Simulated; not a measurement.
## YI: convergence with ecutrho ratio

Crystal: YI.

```
I Y
1.0
     3.95597    0.00000    0.00000
    -1.97799    3.42597    0.00000
     0.00000    0.00000   11.07948
I Y
2 2
Direct
  0.66667 0.33333 0.18002
  0.33333 0.66667 0.81998
  0.33333 0.66667 0.37327
  0.66667 0.33333 0.62673
```

The cell comes from a database or a generator and needn't be the stable form of this composition.

- Program: an electronic-structure code
- Task: convergence study
- Functional: HSE06
- Potentials or basis: built-in PAW
- Cutoff: 420 eV
- Density cutoff: 1680 eV
- k mesh: 4 × 4 × 2
- Occupations: cold, width 0.1 eV
- Spin: no spin polarisation

These are the settings of the first run; the series varies ecutrho ratio, with any setting tied to it.

Hardware: 2 threads of Arm Neoverse V2, with other jobs on the host.

```csv
ecutrho ratio,"energy less the tightest run, at zero smearing (meV/atom)",SCF cycles,CPU time (s),peak memory (GiB)
4,0.01,27,65,1.6
5,0.00,27,67,1.7
6,0.00,27,68,1.7
8,0.00,27,71,1.7
10,0.00,27,76,1.8
12,0.00,27,80,1.8
```

Against the tightest run, the energy stays within 1 meV/atom from 4 on. The tightest run that finished is the yardstick and may itself not be fully converged.

Caveat, for the tightest run too: the k mesh is coarse (spacing up to 0.46 Å⁻¹), so the values aren't converged, least of all with exact exchange. Spin-orbit coupling is left out, which matters for the levels of I.
